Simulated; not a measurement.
**La2O3 (P-3m1): scan of the energy under strain in Python**

Aim: a scan of the energy under strain, for La2O3 (P-3m1), run from a script.

Program: the Python package of the program. Level of theory: DFT PBE, plane waves, PAW. These are calculated values, not measurements.

## (1) Starting point

Symmetry: P-3m1, No. 164, trigonal system. The conventional cell has a = 3.931 Å, b = 3.931 Å, c = 6.112 Å, α = 90.00°, β = 90.00°, γ = 120.00°. La (site symmetry 3m) has 7 O at 2.36 to 2.72 Å as nearest neighbours. O (site symmetry 3m) is surrounded by 4 La at 2.36 to 2.44 Å. O (site symmetry -3m) has 6 La at 2.72 Å as nearest neighbours.

The script holds or builds the structure itself.

## (2) Script

File strain_la2o3.py:

```python
import dft
import matplotlib.pyplot as plt
import numpy as np

VECTORS = np.array([
    [3.93077788, 0.0, 0.0],
    [-1.96538894, 3.4041535, 0.0],
    [0.0, 0.0, 6.11195352],
])
SITES = [
    ('La', (2 / 3, 1 / 3, 0.75376432)),
    ('La', (1 / 3, 2 / 3, 0.24623568)),
    ('O', (2 / 3, 1 / 3, 0.35410935)),
    ('O', (1 / 3, 2 / 3, 0.64589065)),
    ('O', (0.0, 0.0, 0.0)),
]


def make_crystal(cell):
    crystal = dft.Crystal(lattice=dft.Lattice.of(cell))
    for symbol, position in SITES:
        crystal = crystal.atom(symbol, position)
    return crystal

values = np.linspace(-0.02, 0.02, 5)
energies = []
for d in values:
    strain = d / 2 * (np.ones((3, 3)) - np.eye(3))
    cell = VECTORS @ (np.eye(3) + strain)
    calculation = (
        make_crystal(cell).calculation()
        .pseudopotentials('paw')
        .functional('pbe')
        .occupations('gaussian', width=0.02)
        .basis(520)
        .kpoints(6, 6, 4)
    )
    data = calculation.run(threads=1).report
    energies.append(data['free_energy_ev'] / len(SITES))
    print(f'd = {d:+.4f}  F = {energies[-1]:.5f} eV/atom')
energies = np.array(energies)

for value, e in zip(values, energies):
    print(f'strain {value:7.3f}   E - Emin = {1000 * (e - energies.min()):9.3f} meV/atom')
plt.figure(figsize=(4.5, 3))
plt.plot(values, 1000 * (energies - energies.min()), 'o-')
plt.xlabel('strain')
plt.ylabel('meV/atom')
plt.tight_layout()
plt.savefig('strain.png', dpi=100)
curvature = 2 * np.polyfit(values, energies, 3)[1]
volume = abs(np.linalg.det(VECTORS)) / len(SITES)
print(f'd2E/dd2 over the volume: {curvature / volume * 160.21766:.1f} GPa')
```

## (3) The calls as engine input

The engine receives this input (first run):

```yaml
crystal:
  lattice:
    - [3.93077788, -0.0393077788, -0.0393077788]
    - [-1.999430475, 3.4238073894, -0.014387645600000002]
    - [-0.061119535200000005, -0.061119535200000005, 6.11195352]
  atoms:
    - { symbol: La, position: [0.6666666666666666, 0.3333333333333333, 0.75376432] }
    - { symbol: La, position: [0.3333333333333333, 0.6666666666666666, 0.24623568] }
    - { symbol: O, position: [0.6666666666666666, 0.3333333333333333, 0.35410935] }
    - { symbol: O, position: [0.3333333333333333, 0.6666666666666666, 0.64589065] }
    - { symbol: O, position: [0.0, 0.0, 0.0] }
basis:
  ecutwfc: 520.0
kpoints:
  mp_grid:
    grid: [6, 6, 4]
hamiltonian:
  xc: pbe
  pseudopotentials:
    kind: paw
scf:
  occupations:
    method: gaussian
    width: 0.02
```

## (4) The run

On the command line:

```console
python strain_la2o3.py
```

Output:

```text
d = -0.0200  F = -2842.41026 eV/atom
d = -0.0100  F = -2842.41406 eV/atom
d = +0.0000  F = -2842.41531 eV/atom
d = +0.0100  F = -2842.41407 eV/atom
d = +0.0200  F = -2842.41034 eV/atom
strain  -0.020   E - Emin =     5.055 meV/atom
strain  -0.010   E - Emin =     1.259 meV/atom
strain   0.000   E - Emin =     0.000 meV/atom
strain   0.010   E - Emin =     1.248 meV/atom
strain   0.020   E - Emin =     4.973 meV/atom
d2E/dd2 over the volume: 245.6 GPa
```

Run time: 52 s. Hardware: 1 thread of Intel Xeon Platinum 8259CL at 2.50GHz (Skylake/Cascade Lake), shared host; peak memory 0.57 GiB.

## (5) Inputs of later runs

The engine's inputs for some of the other runs:

Run 2, against run 1:

```diff
@@ -3,3 +3,3 @@
-    - [3.93077788, -0.0393077788, -0.0393077788]
-    - [-1.999430475, 3.4238073894, -0.014387645600000002]
-    - [-0.061119535200000005, -0.061119535200000005, 6.11195352]
+    - [3.93077788, -0.0196538894, -0.0196538894]
+    - [-1.9824097075, 3.4139804447, -0.007193822800000001]
+    - [-0.030559767600000003, -0.030559767600000003, 6.11195352]
```

Run 4, against run 1:

```diff
@@ -3,3 +3,3 @@
-    - [3.93077788, -0.0393077788, -0.0393077788]
-    - [-1.999430475, 3.4238073894, -0.014387645600000002]
-    - [-0.061119535200000005, -0.061119535200000005, 6.11195352]
+    - [3.93077788, 0.019653889399999996, 0.019653889399999996]
+    - [-1.9483681725, 3.3943265553, 0.0071938228]
+    - [0.030559767599999996, 0.030559767599999996, 6.11195352]
```

Run 5, against run 1:

```diff
@@ -3,3 +3,3 @@
-    - [3.93077788, -0.0393077788, -0.0393077788]
-    - [-1.999430475, 3.4238073894, -0.014387645600000002]
-    - [-0.061119535200000005, -0.061119535200000005, 6.11195352]
+    - [3.93077788, 0.0393077788, 0.0393077788]
+    - [-1.931347405, 3.3844996106000003, 0.014387645600000002]
+    - [0.061119535200000005, 0.061119535200000005, 6.11195352]
```

## (6) What each run gave

From the records of these 5 runs:

| run | strain | energy from run 3 (meV/atom) | SCF cycles | CPU time (s) |
| --- | --- | --- | --- | --- |
| 1 | -0.020 | 5.06 | 7 | 13 |
| 2 | -0.010 | 1.26 | 7 | 10 |
| 3 | 0.000 | 0.00 | 7 | 3.6 |
| 4 | 0.010 | 1.25 | 7 | 12 |
| 5 | 0.020 | 4.97 | 7 | 11 |

## (7) Summary of results

| quantity | value |
| --- | --- |
| curvature under the strain | 245.6 GPa |
| runs compared | 5 |
| range of energy | 5.06 meV/atom |
| lowest point, strain | 0.000 |

In words: Against the unstrained cell the energy per atom changes by +5.06 meV at one end of the scan and +4.97 meV at the other, and its second derivative over the volume is 245.6 GPa. Notes:
- The curvature belongs to this strain pattern and to the cell's stress; it equals a single elastic constant only for simple patterns.
- The structure comes from a database of computed cells and needn't be a stable or known phase.
- The ions keep their fractional positions (clamped ions).
